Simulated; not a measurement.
## BIr under changes of volume

One of the cells (10.832 Å³/atom); the others are scaled copies at fixed shape and fractional positions:

```
CELL_PARAMETERS angstrom
3.04211 0.00000 0.00000
-1.52105 2.63454 0.00000
0.00000 0.00000 2.70297
ATOMIC_POSITIONS crystal
Ir 0.66667 0.33333 0.00000
B 0.00000 0.00000 0.50000
```

The cell comes from a database or a generator and needn't be the stable form of this composition.

* Program: an electronic-structure code
* Functional: r2SCAN
* Potentials or basis: built-in PAW
* Cutoff: 500 eV (not typed: the program's choice for these potentials)
* k mesh: 10 × 10 × 10
* Occupations: fermi-dirac, width 0.05 eV
* Spin: no spin polarisation

```csv
volume (Å³/atom),energy over the lowest point (meV/atom),pressure (GPa)
10.182,35.02,20.7
10.398,12.92,12.3
10.615,1.62,4.7
10.832,0.00,-2.1
11.048,7.04,-8.1
11.265,21.84,-13.6
11.481,?,?
```

Question: What does the run at 11.481 Å³/atom give?

Answer: Energy over the lowest point 43.56 meV/atom; pressure -18.4 GPa.

Worked out: A Birch-Murnaghan fit of order 3 (a polynomial in V^(-2/3)) to the other rows has its minimum at 10.76 Å³/atom with B0 = V·E''(V) = 330 GPa and B' = 4.6 at fixed shape and positions, which overstates the stiffness. It gives 43.45 meV/atom at 11.481 Å³/atom, against the run's 43.56, and -dE/dV = -18.4 GPa, against -18.4.

Energies are extrapolated to zero smearing.

Caveats: the PAW data sets come from PBE, with cores solved anew for the run's functional, which leaves a small shift of forces and pressure.

Time and hardware: 7 timed runs behind this (r2SCAN single point; inputs of 2 atoms) took 2.5 to 3.9 s of wall time each (median 3.4 s), on 2 threads of Arm Neoverse V2. Launch command: `dft run input.yaml --threads 2 --pin off --max-ram 5632MiB --backend cpu --events-out ev --progress --plain --runs-dir out`. The hosts were shared with other jobs. The program was a development build.
